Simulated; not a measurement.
# Butyl acetate (C₆H₁₂O₂): single points with varied inputs, part 2 of 2

Gaussian basis; the settings change from run to run.

**7. r2SCANh/def2-mTZVPP**

Options: atoms shaken by 0.15 Å, relativity set to scalar, high accuracy.

File in.yaml:

```yaml
crystal:
  periodic: [false, false, false]
  atoms:
    - {symbol: C, position_ang: [-1.866220, -1.567345, -2.348859]}
    - {symbol: C, position_ang: [-0.852043, -0.213235, -1.949776]}
    - {symbol: C, position_ang: [-0.211367, -0.502551, -0.769335]}
    - {symbol: C, position_ang: [0.578452, 0.828781, -0.187612]}
    - {symbol: O, position_ang: [1.318093, 0.635710, 0.996698]}
    - {symbol: C, position_ang: [0.227055, 0.715485, 2.322127]}
    - {symbol: C, position_ang: [1.185809, 0.271602, 3.202799]}
    - {symbol: O, position_ang: [-0.692191, 1.444154, 1.975198]}
    - {symbol: H, position_ang: [-2.272217, -1.774435, -1.751582]}
    - {symbol: H, position_ang: [-1.644452, -1.231845, -3.542243]}
    - {symbol: H, position_ang: [-0.524828, -2.333089, -2.580326]}
    - {symbol: H, position_ang: [-0.031081, 0.196912, -3.113067]}
    - {symbol: H, position_ang: [-1.558846, 0.650073, -1.950828]}
    - {symbol: H, position_ang: [-0.849538, -0.576488, 0.261545]}
    - {symbol: H, position_ang: [0.464864, -0.994955, -0.828032]}
    - {symbol: H, position_ang: [1.426622, 1.338899, -0.864910]}
    - {symbol: H, position_ang: [-0.180193, 1.445463, -0.099666]}
    - {symbol: H, position_ang: [1.675338, -0.549964, 3.592665]}
    - {symbol: H, position_ang: [1.973924, 1.137824, 3.314721]}
    - {symbol: H, position_ang: [0.597811, 0.396107, 3.908097]}
basis:
  gaussian: {orbitals: def2-mTZVPP}
hamiltonian: {xc: {name: r2SCANh}, pseudopotentials: {relativity: scalar}}
accuracy: high
```

Launch:

```console
> dft run in.yaml --threads 2 --pin off --events-out ev --progress --plain --max-ram 32768MiB --backend cpu
```

The program printed, shortened:

```text
Functional definition: r2SCANh
  name "r2SCANh"
  cite "Bursch, Neugebauer, Ehlert & Grimme, J. Chem. Phys. 156, 134105 (2022) doi:10.1063/5.0086040"
  cite "Furness, Kaplan, Ning, Perdew & Sun, J. Phys. Chem. Lett. 11, 8208 (2020) doi:10.1021/acs.jpclett.0c02405"
  cite "Furness, Kaplan, Ning, Perdew & Sun, J. Phys. Chem. Lett. 11, 9248 (2020) doi:10.1021/acs.jpclett.0c03077"
  parent r2scan
[...]
5063 factors; integrals over basis functions are off by at most 1.1e-7 eV
[...]
mean field -10497.47218734 eV, -385.7749874425 hartree, gradient 4.2e-8 eV, S^2 0.000000; 0 other end points of the search recorded, 0 dependent functions left out
reference -10497.47218824 eV, -385.7749874756 hartree; 32, 32 occupied and 190, 190 virtual orbitals, 5063 factors
Total energy: -10497.47218824 eV, -385.7749874756 hartree
Relativity: scalar
```

Wall time 32 s (2 threads of AMD EPYC 7R13, shared host); peak memory 1.8 GiB.

**8. HSE06/aug-cc-pVDZ**

Options: charge +1, multiplicity 2, restricted open-shell orbitals, coordinates scaled by 0.96, relativity set to scalar.

File in.yaml:

```yaml
crystal:
  periodic: [false, false, false]
  atoms:
    - {symbol: C, position_ang: [-1.415953, -1.349927, -2.433393]}
    - {symbol: C, position_ang: [-0.739104, -0.153919, -1.946431]}
    - {symbol: C, position_ang: [-0.106688, -0.356093, -0.646815]}
    - {symbol: C, position_ang: [0.565972, 0.842764, -0.181755]}
    - {symbol: O, position_ang: [1.212057, 0.634395, 1.013225]}
    - {symbol: C, position_ang: [0.501699, 0.762699, 2.078634]}
    - {symbol: C, position_ang: [1.288416, 0.499812, 3.253473]}
    - {symbol: O, position_ang: [-0.615400, 1.051519, 2.076720]}
    - {symbol: H, position_ang: [-2.166987, -1.655212, -1.766840]}
    - {symbol: H, position_ang: [-1.864679, -1.184440, -3.366433]}
    - {symbol: H, position_ang: [-0.742957, -2.148582, -2.539329]}
    - {symbol: H, position_ang: [-0.013755, 0.150372, -2.645781]}
    - {symbol: H, position_ang: [-1.428618, 0.637476, -1.876966]}
    - {symbol: H, position_ang: [-0.830519, -0.636542, 0.060816]}
    - {symbol: H, position_ang: [0.591298, -1.140628, -0.705667]}
    - {symbol: H, position_ang: [1.321383, 1.132590, -0.847829]}
    - {symbol: H, position_ang: [-0.115140, 1.631815, -0.069659]}
    - {symbol: H, position_ang: [1.643016, -0.486175, 3.227631]}
    - {symbol: H, position_ang: [2.124177, 1.131217, 3.274734]}
    - {symbol: H, position_ang: [0.703844, 0.645882, 4.105407]}
basis:
  gaussian: {orbitals: aug-cc-pVDZ}
total_charge: 1
magnetization: {spin_polarized: false, initial_magnetization: 1}
hamiltonian: {xc: {name: HSE06}, pseudopotentials: {relativity: scalar}}
```

Launch:

```console
> dft run in.yaml --threads 2 --pin off --events-out ev --progress --plain --max-ram 32768MiB --backend cuda --devices 0, --max-vram 18GiB
```

The program printed, shortened:

```text
Functional definition: HSE06
  name "HSE06"
  cite "Heyd, Scuseria & Ernzerhof, J. Chem. Phys. 118, 8207 (2003) doi:10.1063/1.1564060"
  cite "Krukau, Vydrov, Izmaylov & Scuseria, J. Chem. Phys. 125, 224106 (2006) doi:10.1063/1.2404663"
  cite "Heyd & Scuseria, J. Chem. Phys. 120, 7274 (2004) doi:10.1063/1.1668634"
  cite "Ernzerhof & Perdew, J. Chem. Phys. 109, 3313 (1998) doi:10.1063/1.476928"
  cite "Perdew, Burke & Ernzerhof, Phys. Rev. Lett. 77, 3865 (1996) doi:10.1103/PhysRevLett.77.3865"
  parent pbe
[...]
  # The whole range is PBE's own exchange, as in plane waves. The composition of these papers is wPBEh.
[...]
2528 factors; their error is unknown
328 factors; integrals over basis functions are off by at most 2.6e-7 eV
[...]
mean field -10494.90382443 eV, -385.6806018466 hartree, gradient 3.4e-6 eV, S^2 0.750000; 12 other end points of the search recorded, 0 dependent functions left out
reference -10494.90391689 eV, -385.6806052442 hartree; 32, 31 occupied and 260, 261 virtual orbitals, 2528 factors
Total energy: -10494.90391689 eV, -385.6806052442 hartree
Relativity: scalar
```

Run time: 24 s. Hardware: 1 × H100 (card shared with other runs) with 2 threads of AMD EPYC 7R13, shared host; peak host memory 0.95 GiB.

**9. revPBE/pcseg-2**

Set apart from the defaults: a point charge of 0.50 e beside it, D4 dispersion, relativity set to scalar, high accuracy.

File in.yaml:

```yaml
crystal:
  periodic: [false, false, false]
  atoms:
    - {symbol: C, position_ang: [-1.474951, -1.406174, -2.534784]}
    - {symbol: C, position_ang: [-0.769900, -0.160332, -2.027532]}
    - {symbol: C, position_ang: [-0.111133, -0.370930, -0.673766]}
    - {symbol: C, position_ang: [0.589554, 0.877879, -0.189328]}
    - {symbol: O, position_ang: [1.262559, 0.660829, 1.055443]}
    - {symbol: C, position_ang: [0.522603, 0.794478, 2.165243]}
    - {symbol: C, position_ang: [1.342100, 0.520638, 3.389035]}
    - {symbol: O, position_ang: [-0.641041, 1.095332, 2.163249]}
    - {symbol: H, position_ang: [-2.257278, -1.724179, -1.840459]}
    - {symbol: H, position_ang: [-1.942374, -1.233792, -3.506701]}
    - {symbol: H, position_ang: [-0.773914, -2.238106, -2.645134]}
    - {symbol: H, position_ang: [-0.014328, 0.156638, -2.756022]}
    - {symbol: H, position_ang: [-1.488144, 0.664037, -1.955173]}
    - {symbol: H, position_ang: [-0.865124, -0.663065, 0.063350]}
    - {symbol: H, position_ang: [0.615935, -1.188154, -0.735070]}
    - {symbol: H, position_ang: [1.376441, 1.179781, -0.883155]}
    - {symbol: H, position_ang: [-0.119938, 1.699807, -0.072561]}
    - {symbol: H, position_ang: [1.711475, -0.506432, 3.362116]}
    - {symbol: H, position_ang: [2.212685, 1.178351, 3.411181]}
    - {symbol: H, position_ang: [0.733171, 0.672793, 4.276465]}
basis:
  gaussian: {orbitals: pcseg-2, point_charges: [{charge: 0.50, position_ang: [6.083, 0.585, 0.115]}]}
hamiltonian: {xc: {name: revPBE}, dispersion: d4, pseudopotentials: {relativity: scalar}}
accuracy: high
output: {forces: true}
```

Same command.

The program printed, shortened:

```text
Functional definition: revPBE
  name "revPBE"
  cite "Zhang & Yang, Phys. Rev. Lett. 80, 890 (1998) doi:10.1103/PhysRevLett.80.890"
  cite "Perdew, Burke & Ernzerhof, Phys. Rev. Lett. 77, 3865 (1996) doi:10.1103/PhysRevLett.77.3865"
[...]
7731 factors; integrals over basis functions are off by at most 9.4e-8 eV
[...]
mean field -10518.55018233 eV, -386.5495894714 hartree, gradient 4.6e-8 eV, S^2 0.000000; 0 other end points of the search recorded, 0 dependent functions left out
[...]
reference -10518.55019025 eV, -386.5495897622 hartree; 32, 32 occupied and 376, 376 virtual orbitals, 7731 factors
Total energy: -10519.90599159 eV, -386.5994145425 hartree
Relativity: scalar
Atom 0 at    -1.474951    -1.406174    -2.534784 Å, force    -0.073591    -0.118050    -0.054478 eV/Å
Atom 1 at    -0.769900    -0.160332    -2.027532 Å, force    -0.018995     0.118617    -0.087249 eV/Å
[...]
Atom 10 at    -0.773914    -2.238106    -2.645134 Å, force     0.135338    -0.176958    -0.026069 eV/Å
Atom 11 at    -0.014328     0.156638    -2.756022 Å, force     0.151504     0.077638    -0.153951 eV/Å
Atom 12 at    -1.488144     0.664037    -1.955173 Å, force    -0.129264     0.164534     0.013708 eV/Å
Atom 13 at    -0.865124    -0.663065     0.063350 Å, force    -0.124738    -0.058007     0.124901 eV/Å
Atom 14 at     0.615935    -1.188154    -0.735070 Å, force     0.132421    -0.181609    -0.011539 eV/Å
Atom 15 at     1.376441     1.179781    -0.883155 Å, force     0.155226     0.084633    -0.178219 eV/Å
Atom 16 at    -0.119938     1.699807    -0.072561 Å, force    -0.135905     0.169347    -0.008197 eV/Å
Atom 17 at     1.711475    -0.506432     3.362116 Å, force     0.072352    -0.226430     0.036802 eV/Å
Atom 18 at     2.212685     1.178351     3.411181 Å, force     0.186023     0.150320     0.056401 eV/Å
Atom 19 at     0.733171     0.672793     4.276465 Å, force    -0.088753     0.024510     0.184081 eV/Å
Dipole moment:     0.176425    -0.134924    -0.164054 e Å
```

Run time: 15 s. Hardware: 1 × H100 (card shared with other runs) with 2 threads of AMD EPYC 7R13, shared host; peak host memory 1.8 GiB.

Largest force 1.316 eV/Å, dipole 1.33 D.

**10. B97/cc-pVTZ-DK**

Options: atoms shaken by 0.15 Å, finite nuclei, high accuracy, the search for lower states set to off.

File in.yaml:

```yaml
crystal:
  periodic: [false, false, false]
  atoms:
    - {symbol: C, position_ang: [-1.411557, -1.528395, -2.707162]}
    - {symbol: C, position_ang: [-0.766631, -0.244895, -1.617223]}
    - {symbol: C, position_ang: [-0.103090, -0.363539, -0.553461]}
    - {symbol: C, position_ang: [0.420681, 0.915578, -0.164351]}
    - {symbol: O, position_ang: [1.233318, 1.160112, 0.946701]}
    - {symbol: C, position_ang: [0.483386, 0.726630, 2.227027]}
    - {symbol: C, position_ang: [1.301280, 0.380931, 3.541193]}
    - {symbol: O, position_ang: [-0.747592, 0.954522, 2.188975]}
    - {symbol: H, position_ang: [-2.163089, -1.923755, -1.896810]}
    - {symbol: H, position_ang: [-1.739880, -1.344902, -3.667618]}
    - {symbol: H, position_ang: [-0.510655, -2.066868, -2.451470]}
    - {symbol: H, position_ang: [0.061234, 0.111276, -2.940727]}
    - {symbol: H, position_ang: [-1.522624, 0.940667, -1.832853]}
    - {symbol: H, position_ang: [-1.141047, -0.388062, 0.009173]}
    - {symbol: H, position_ang: [0.694357, -1.163137, -0.695127]}
    - {symbol: H, position_ang: [1.535811, 1.351713, -1.198108]}
    - {symbol: H, position_ang: [-0.136812, 1.462133, -0.051633]}
    - {symbol: H, position_ang: [1.900549, -0.792568, 3.256261]}
    - {symbol: H, position_ang: [1.927120, 0.941322, 3.384122]}
    - {symbol: H, position_ang: [0.688105, 0.802651, 4.147740]}
basis:
  gaussian: {orbitals: cc-pVTZ-DK, nuclear_model: gaussian}
hamiltonian: {xc: {name: B97}}
accuracy: high
scf: {lower_state_search: off}
```

Same command.

The program printed, shortened:

```text
Functional definition: B97
  name "B97"
  cite "Becke, J. Chem. Phys. 107, 8554 (1997) doi:10.1063/1.475007"
[...]
      + integral(e_c_pw_opposite_spin*poly(b97_u_opposite, cos0, cos1, cos2))
[...]
7606 factors; integrals over basis functions are off by at most 8.4e-8 eV
[...]
mean field -10501.85995711 eV, -385.9362350074 hartree, gradient 3.8e-8 eV, S^2 0.000000; 0 other end points of the search recorded, 0 dependent functions left out
reference -10501.85996034 eV, -385.9362351263 hartree; 32, 32 occupied and 376, 376 virtual orbitals, 7606 factors
Total energy: -10501.85996034 eV, -385.9362351263 hartree
Relativity: scalar
Checks for a lower state left out: stability, starts, cluster_reference, orbital_swaps, neighbouring_geometries, increment
```

It took 17 s on 1 × H100 (card shared with other runs) with 2 threads of AMD EPYC 7R13, shared host; peak host memory 1.8 GiB.

**11. All runs side by side**

| level | charge | multiplicity | geometry | functions | energy (eV) | time |
| --- | --- | --- | --- | --- | --- | --- |
| PBE0-DH/def2-SVPD | 0 | 1 | relaxed | 262 | -10497.803 | 1.7 min |
| PBE/6-31G | 0 | 1 | relaxed | 96 | -10496.729 | 8 s |
| RPA/6-31G | 0 | 1 | relaxed | 96 | -10480.680 | 3.2 s |
| PBE0/6-31G* | 0 | 1 | relaxed, point charge | 144 | -10500.437 | 3 s |
| B2PLYP/6-31G* | 0 | 1 | relaxed | 144 | -10500.781 | 16 s |
| r2SCANh/def2-mTZVPP | 0 | 1 | shaken | 222 | -10497.472 | 32 s |
| HSE06/aug-cc-pVDZ | 1 | 2 | scaled | 292 | -10494.904 | 24 s |
| revPBE/pcseg-2 | 0 | 1 | relaxed, point charge | 408 | -10519.906 | 15 s |
| B97/cc-pVTZ-DK | 0 | 1 | shaken | 408 | -10501.860 | 17 s |

**12. Summary of results**

What follows sums up all 2 parts.

| quantity | value |
| --- | --- |
| runs | 9 |
| quickest | PBE0/6-31G*, 3 s |
| slowest | PBE0-DH/def2-SVPD, 1.7 min |
| spread of total energies, same state and geometry | 20.1 eV |
| dipole, same state and geometry | 1.68 to 1.85 D |

**Reading.** PBE0-DH/def2-SVPD took 35 times as long as PBE0/6-31G*. The jobs differ in tasks and options as well as level. Total energies at one charge and spin differ by 20 eV between levels, so only differences within one level mean anything. At the PBE0-D4/def2-TZVP geometry and in the same state, the sound runs without point charges leave forces up to 3.87 eV/Å (PBE/6-31G).
